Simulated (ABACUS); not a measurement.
# ZnCdO2 (P3m1) in ABACUS: equation of state

How stiff is ZnCdO2 in PBEsol, and what volume does it want? The cell is scaled to several volumes.

Program: ABACUS 3.10.1. These are calculated values, not measurements. Logs are shortened: lines on timing, memory, paths and dates and some standing lists are left out, and cuts for length are marked.

## Step 1: The structure

The structure is trigonal, space group P3m1 (No. 156). The conventional cell has a = 3.446 Å, b = 3.446 Å, c = 5.705 Å, α = 90.00°, β = 90.00°, γ = 120.00°. Around Cd (site symmetry 3m) lie 4 O at 2.19 to 2.24 Å. Zn (site symmetry 3m) has 4 O at 1.98 to 2.07 Å as nearest neighbours. O (site symmetry 3m) has 1 Zn at 1.98 Å and 3 Cd at 2.19 Å as nearest neighbours. Around O (site symmetry 3m) lie 3 Zn at 2.07 Å and 1 Cd at 2.24 Å.

The cell comes from a database or a generator and needn't be the stable form of this composition.

## Step 2: Equation of state, PBEsol, 13.79 Å³/atom (volume scaled by 0.94)

Input file INPUT:

```
INPUT_PARAMETERS
suffix              ZnCdO2
calculation         scf
basis_type          pw
pseudo_dir          ./
symmetry            1
dft_functional      pbesol
ecutwfc             103
pseudo_rcut         7
nspin               1
nbands              32
ks_solver           dav
smearing_method     fd
smearing_sigma      0.00367493
scf_thr             1e-08
scf_nmax            100
mixing_type         broyden
mixing_beta         0.7
cal_force           1
cal_stress          1
kpar                4
```

Input file STRU:

```
ATOMIC_SPECIES
Cd 112.4140 Cd.upf
Zn 65.3800 Zn.upf
O 15.9990 O.upf

LATTICE_CONSTANT
1.8897261246

LATTICE_VECTORS
3.3760763482 0.0000000000 0.0000000000
-1.6880381741 2.9237678826 0.0000000000
0.0000000000 0.0000000000 5.5887993201

ATOMIC_POSITIONS
Direct

Cd
0.0
1
0.6666666667 0.3333333333 0.4904410000 1 1 1

Zn
0.0
1
0.0000000000 0.0000000000 0.9969370000 1 1 1

O
0.0
2
0.0000000000 0.0000000000 0.6506320000 1 1 1
0.6666666667 0.3333333333 0.0979910000 1 1 1
```

Input file KPT:

```
K_POINTS
0
Gamma
9 9 5 0 0 0
```

Potentials or basis: PseudoDojo NC SR 0.4.1 PBEsol standard, plane waves.

Launch:

```console
OMP_NUM_THREADS=1 mpirun -np 4 abacus > log
```

running log:

```text
ABACUS v3.10.1

               Atomic-orbital Based Ab-initio Computation at UStc

 ------------------------------------------------------------------------------------

 READING GENERAL INFORMATION
                           global_out_dir = OUT.ZnCdO2/
                           global_in_card = INPUT
                               pseudo_dir = ./
                              orbital_dir =
                                    DSIZE = 4
                                    GSIZE = 1

 READING UNITCELL INFORMATION
                                    ntype = 3
                  lattice constant (Bohr) = 1.88973
              lattice constant (Angstrom) = 1

 READING ATOM TYPE 1
                               atom label = Cd
                      L=0, number of zeta = 1
                      L=1, number of zeta = 1
                      L=2, number of zeta = 1
             number of atom for this type = 1

 READING ATOM TYPE 2
                               atom label = Zn
                      L=0, number of zeta = 1
                      L=1, number of zeta = 1
                      L=2, number of zeta = 1
             number of atom for this type = 1

 READING ATOM TYPE 3
                               atom label = O
                      L=0, number of zeta = 1
                      L=1, number of zeta = 1
                      L=2, number of zeta = 1
             number of atom for this type = 2

                        TOTAL ATOM NUMBER = 4
DIRECT COORDINATES
    atom                   x                   y                   z     mag                  vx                  vy                  vz
taud_Cd1            0.6666666667        0.3333333333        0.4904410000  0.0000        0.0000000000        0.0000000000        0.0000000000
taud_Zn1            0.0000000000        0.0000000000        0.9969370000  0.0000        0.0000000000        0.0000000000        0.0000000000
taud_O1            0.0000000000        0.0000000000        0.6506320000  0.0000        0.0000000000        0.0000000000        0.0000000000
taud_O2            0.6666666667        0.3333333333        0.0979910000  0.0000        0.0000000000        0.0000000000        0.0000000000

                          Volume (Bohr^3) = 372.28
                             Volume (A^3) = 55.1662

 Lattice vectors: (Cartesian coordinate: in unit of a_0)
             +3.37608                  +0                  +0
             -1.68804            +2.92377                  +0
                   +0                  +0             +5.5888
 Reciprocal vectors: (Cartesian coordinate: in unit of 2 pi/a_0)
            +0.296202           +0.171012                  -0
                   -0           +0.342024                  -0
                   +0                  -0           +0.178929
 The esolver type has been set to : ksdft_pw

                PAO radial cut off (Bohr) = 7

 Read in pseudopotential file is Cd.upf
                     pseudopotential type = NC
          exchange-correlation functional = PBESOL
                 nonlocal core correction = 1
                        valence electrons = 20
                                     lmax = 2
                           number of zeta = 4
                     number of projectors = 6
                           L of projector = 0
[... 5 lines left out ...]
                PAO radial cut off (Bohr) = 7

 Read in pseudopotential file is Zn.upf
                     pseudopotential type = NC
          exchange-correlation functional = PBESOL
                 nonlocal core correction = 1
                        valence electrons = 20
                                     lmax = 2
                           number of zeta = 4
                     number of projectors = 6
                           L of projector = 0
[... 5 lines left out ...]
                PAO radial cut off (Bohr) = 7

 Read in pseudopotential file is O.upf
                     pseudopotential type = NC
          exchange-correlation functional = PBESOL
                 nonlocal core correction = 1
                        valence electrons = 6
                                     lmax = 2
                           number of zeta = 2
                     number of projectors = 5
                           L of projector = 0
                           L of projector = 0
                           L of projector = 1
                           L of projector = 1
                           L of projector = 2
     initial pseudo atomic orbital number = 28

 SETUP THE ELECTRONS NUMBER
            electron number of element Cd = 20
      total electron number of element Cd = 20
            electron number of element Zn = 20
      total electron number of element Zn = 20
             electron number of element O = 6
       total electron number of element O = 12
            AUTOSET number of electrons:  = 52
                           occupied bands = 26
                                   NBANDS = 32
                                   NLOCAL = 36

[... 85 lines left out ...]
                       right hand lattice = 1
(for reciprocal lattice: )
                             BRAVAIS TYPE = 4
                     BRAVAIS LATTICE NAME = 04. Hexagonal cell
                                    ibrav = 4
                       right hand lattice = 1
(for k-lattice: )
                             BRAVAIS TYPE = 4
                     BRAVAIS LATTICE NAME = 04. Hexagonal cell
                                    ibrav = 4
                       right hand lattice = 1
                        ROTATION MATRICES = 24
                               nkstot_ibz = 50
K-POINTS REDUCTION ACCORDING TO SYMMETRY
     IBZ    DIRECT_X    DIRECT_Y    DIRECT_Z  WEIGHT  ibz2bz
       1  0.00000000  0.00000000  0.00000000  0.0025       0
       2 -0.11111111  0.11111111  0.00000000  0.0148       1
       3 -0.22222222  0.22222222  0.00000000  0.0148       2
       4 -0.33333333  0.33333333  0.00000000  0.0148       3
       5 -0.44444444  0.44444444  0.00000000  0.0148       4
       6 -0.11111111  0.22222222  0.00000000  0.0148      10
[... 22 lines left out ...]
      29  0.44444444  0.33333333  0.20000000  0.0296     102
      30  0.33333333  0.44444444  0.20000000  0.0296     103
[... 20 further k points ...]

                               nkstot now = 50
[... K-POINTS DIRECT COORDINATES: 50 rows ...]

           k-point number in this process = 13
       minimum distributed K point number = 12
[... stars of the k points ...]

[... K-POINTS CARTESIAN COORDINATES: 13 rows ...]

[... K-POINTS DIRECT COORDINATES: 13 rows ...]

 SETUP PLANE WAVES FOR WAVE FUNCTIONS
     energy cutoff for wavefunc (unit:Ry) = 103
              fft grid for wave functions = [ 45, 45, 72 ]
                    number of plane waves = 8425
                         number of sticks = 349

 PARALLEL PW FOR WAVE FUNCTIONS
     PROC   COLUMNS(POT)             PW
        1            349           8425
 --------------- sum -------------------
        1            349           8425

 SETUP NONLOCAL PSEUDOPOTENTIALS IN PLANE WAVE BASIS
 Cd non-local projectors:
 projector 1 L=0
 projector 2 L=0
 projector 3 L=1
 projector 4 L=1
 projector 5 L=2
 projector 6 L=2
 Zn non-local projectors:
 projector 1 L=0
 projector 2 L=0
 projector 3 L=1
 projector 4 L=1
 projector 5 L=2
 projector 6 L=2
 O non-local projectors:
 projector 1 L=0
 projector 2 L=0
 projector 3 L=1
 projector 4 L=1
 projector 5 L=2
      TOTAL NUMBER OF NONLOCAL PROJECTORS = 62

 Init Non-Local PseudoPotential table :
 Init Non-Local-Pseudopotential done.

                                     npwx = 6584

 Make real space PAO into reciprocal space.
       max mesh points in Pseudopotential = 701
     dq(describe PAO in reciprocal space) = 0.01
                                    max q = 1222

 number of pseudo atomic orbitals for Cd is 4
WARNING: norm of atomic wavefunction # 3 of atomic type Cd is 0.999996, renormalized
WARNING: norm of atomic wavefunction # 4 of atomic type Cd is 0.997645, renormalized

 number of pseudo atomic orbitals for Zn is 4
WARNING: norm of atomic wavefunction # 3 of atomic type Zn is 0.999997, renormalized
WARNING: norm of atomic wavefunction # 4 of atomic type Zn is 0.998493, renormalized

 number of pseudo atomic orbitals for O is 2
WARNING: norm of atomic wavefunction # 2 of atomic type O is 0.999978, renormalized

 -------------------------------------------
 SELF-CONSISTENT
 -------------------------------------------
                                 init_chg = atomic

 PW ALGORITHM --------------- ION=   1  ELEC=   1--------------------------------

 Density error is 0.931998555405
                          Error Threshold = 0.01
----------------------------------------------------------
     Energy           Rydberg                 eV
----------------------------------------------------------
 E_KohnSham     -833.7860949186      -11344.2418040623
 E_Harris       -834.2158224158      -11350.0885466104
 E_Fermi        0.6245227563         8.4970680168
----------------------------------------------------------
[... 99 lines left out ...]
 Density error is 3.16201338854e-09
                          Error Threshold = 3.57671720698e-11
----------------------------------------------------------
     Energy           Rydberg                 eV
----------------------------------------------------------
 E_KohnSham     -834.2136395609      -11350.0588473463
 E_KS(sigma->0) -834.2136025417      -11350.0583436750
 E_Harris       -834.2130435566      -11350.0507382926
 E_band         -72.9456081354       -992.4759147169
 E_one_elec     -522.8334951930      -7113.5146398807
 E_Hartree      280.4807930068       3816.1369644515
 E_xc           -109.1730478104      -1485.3755182476
 E_Ewald        -482.6878155260      -6567.3046463270
 E_entropy(-TS) -0.0000740383        -0.0010073426
 E_descf        0.0000000000         0.0000000000
 E_exx          0.0000000000         0.0000000000
 E_Fermi        0.7047923399         9.5891917296
----------------------------------------------------------

 charge density convergence is achieved
 final etot is -11350.058847 eV
 EFERMI = 9.5891917296 eV

 STATE ENERGY(eV) AND OCCUPATIONS    NSPIN == 1
 1/13 kpoint (Cartesian) = 0.0000 0.0000 0.0000 (6569 pws)
       1       -113.678     0.00493827
       2       -90.6672     0.00493827
       3       -68.0228     0.00493827
       4       -68.0112     0.00493827
       5       -68.0112     0.00493827
       6       -51.7979     0.00493827
[... 194 lines left out ...]
      31        20.8428        0.00000
      32        22.0452        0.00000

[... levels at 7 further k points ...]

------------------------------------------------------------------------------------------
 TOTAL-FORCE (eV/Angstrom)
------------------------------------------------------------------------------------------
                       Cd1         0.0000000000         0.0000000000        -0.1007861561
                       Zn1         0.0000000000         0.0000000000         0.0352082320
                        O1         0.0000000000         0.0000000000         0.0822337338
                        O2         0.0000000000         0.0000000000        -0.0166558098
------------------------------------------------------------------------------------------

----------------------------------------------------------------
 TOTAL-STRESS (KBAR)
----------------------------------------------------------------
         0.8895309653         0.0000000000        -0.0000000000
         0.0000000000         0.8895309653         0.0000000000
        -0.0000000000        -0.0000000000         2.0778542339
----------------------------------------------------------------
 TOTAL-PRESSURE: 1.285639 KBAR

 --------------------------------------------
 !FINAL_ETOT_IS -11350.0588473462921684 eV
 --------------------------------------------
```

It took 55 s on 4 MPI ranks of Intel Xeon Platinum 8488C (Sapphire Rapids), shared host; peak memory 0.76 GiB.

What came out:

```yaml
Free_energy: -11350.0588 eV
Pressure: 0.1 GPa
Largest_force: 0.101 eV/Å
Band_gap_on_the_k_mesh: none (metal or under the smearing width)
```

## Step 3: Equation of state, PBEsol, 14.09 Å³/atom (volume scaled by 0.96)

INPUT is that of step 2.

Edit STRU of step 2 so:

```diff
@@ -9,5 +9,5 @@
 LATTICE_VECTORS
-3.3760763482 0.0000000000 0.0000000000
--1.6880381741 2.9237678826 0.0000000000
-0.0000000000 0.0000000000 5.5887993201
+3.3998523171 0.0000000000 0.0000000000
+-1.6999261585 2.9443584757 0.0000000000
+0.0000000000 0.0000000000 5.6281583586
```

KPT is that of step 2.

Potentials or basis: PseudoDojo NC SR 0.4.1 PBEsol standard, plane waves.

Launch:

```console
OMP_NUM_THREADS=1 mpirun -np 4 abacus > log
```

Wall time 53 s (4 MPI ranks of Intel Xeon Platinum 8488C (Sapphire Rapids), shared host); peak memory 0.8 GiB.

It converged, with:

- Free energy: -11350.0506 eV
- Pressure: -2.4 GPa
- Largest force: 0.045 eV/Å
- Band gap on the k mesh: none (metal or under the smearing width)

## Step 4: Equation of state, PBEsol, 14.38 Å³/atom (volume scaled by 0.98)

INPUT is that of step 3.

Edit STRU of step 3 so:

```diff
@@ -9,5 +9,5 @@
 LATTICE_VECTORS
-3.3998523171 0.0000000000 0.0000000000
--1.6999261585 2.9443584757 0.0000000000
-0.0000000000 0.0000000000 5.6281583586
+3.4233003154 0.0000000000 0.0000000000
+-1.7116501577 2.9646650379 0.0000000000
+0.0000000000 0.0000000000 5.6669744704
```

KPT is that of step 3.

Launch:

```console
OMP_NUM_THREADS=1 mpirun -np 4 abacus > log
```

It took 55 s on 4 MPI ranks of Intel Xeon Platinum 8488C (Sapphire Rapids), shared host; peak memory 0.8 GiB.

The run converged. Its results:

```
Free energy            : -11350.0252 eV
Pressure               : -4.6 GPa
Largest force          : 0.077 eV/Å
Band gap on the k mesh : none (metal or under the smearing width)
```

## Step 5: Equation of state, PBEsol, 14.67 Å³/atom

INPUT is that of step 4.

Edit STRU of step 4 so:

```diff
@@ -9,5 +9,5 @@
 LATTICE_VECTORS
-3.4233003154 0.0000000000 0.0000000000
--1.7116501577 2.9646650379 0.0000000000
-0.0000000000 0.0000000000 5.6669744704
+3.4464314246 0.0000000000 0.0000000000
+-1.7232157123 2.9846971661 0.0000000000
+0.0000000000 0.0000000000 5.7052660000
```

KPT is that of step 4.

Launch:

```console
OMP_NUM_THREADS=1 mpirun -np 4 abacus > log
```

Wall time 58 s (4 MPI ranks of Intel Xeon Platinum 8488C (Sapphire Rapids), shared host); peak memory 0.8 GiB.

The run converged. Its results:

```yaml
Free_energy: -11349.9845 eV
Pressure: -6.5 GPa
Largest_force: 0.126 eV/Å
Band_gap_on_the_k_mesh: none (metal or under the smearing width)
```

## Step 6: Equation of state, PBEsol, 14.97 Å³/atom (volume scaled by 1.02)

INPUT is that of step 5.

Edit STRU of step 5 so:

```diff
@@ -9,5 +9,5 @@
 LATTICE_VECTORS
-3.4464314246 0.0000000000 0.0000000000
--1.7232157123 2.9846971661 0.0000000000
-0.0000000000 0.0000000000 5.7052660000
+3.4692561389 0.0000000000 0.0000000000
+-1.7346280695 3.0044639486 0.0000000000
+0.0000000000 0.0000000000 5.7430503197
```

KPT is that of step 5.

Potentials or basis: PseudoDojo NC SR 0.4.1 PBEsol standard, plane waves.

Launch:

```console
OMP_NUM_THREADS=1 mpirun -np 4 abacus > log
```

It took 60 s on 4 MPI ranks of Intel Xeon Platinum 8488C (Sapphire Rapids), shared host; peak memory 0.8 GiB.

The run converged. Its results:

```
Free energy            : -11349.9303 eV
Pressure               : -8.3 GPa
Largest force          : 0.172 eV/Å
Band gap on the k mesh : none (metal or under the smearing width)
```

## Step 7: Equation of state, PBEsol, 15.26 Å³/atom (volume scaled by 1.04)

INPUT is that of step 6.

Edit STRU of step 6 so:

```diff
@@ -9,5 +9,5 @@
 LATTICE_VECTORS
-3.4692561389 0.0000000000 0.0000000000
--1.7346280695 3.0044639486 0.0000000000
-0.0000000000 0.0000000000 5.7430503197
+3.4917844075 0.0000000000 0.0000000000
+-1.7458922037 3.0239740014 0.0000000000
+0.0000000000 0.0000000000 5.7803438992
```

KPT is that of step 6.

Launch:

```console
OMP_NUM_THREADS=1 mpirun -np 4 abacus > log
```

It took 62 s on 4 MPI ranks of Intel Xeon Platinum 8488C (Sapphire Rapids), shared host; peak memory 0.84 GiB.

Results (log left out):

| Quantity | Value |
| --- | --- |
| Free energy | -11349.8640 eV |
| Pressure | -9.8 GPa |
| Largest force | 0.217 eV/Å |
| Band gap on the k mesh | none (metal or under the smearing width) |

[end of part 1 of 2]
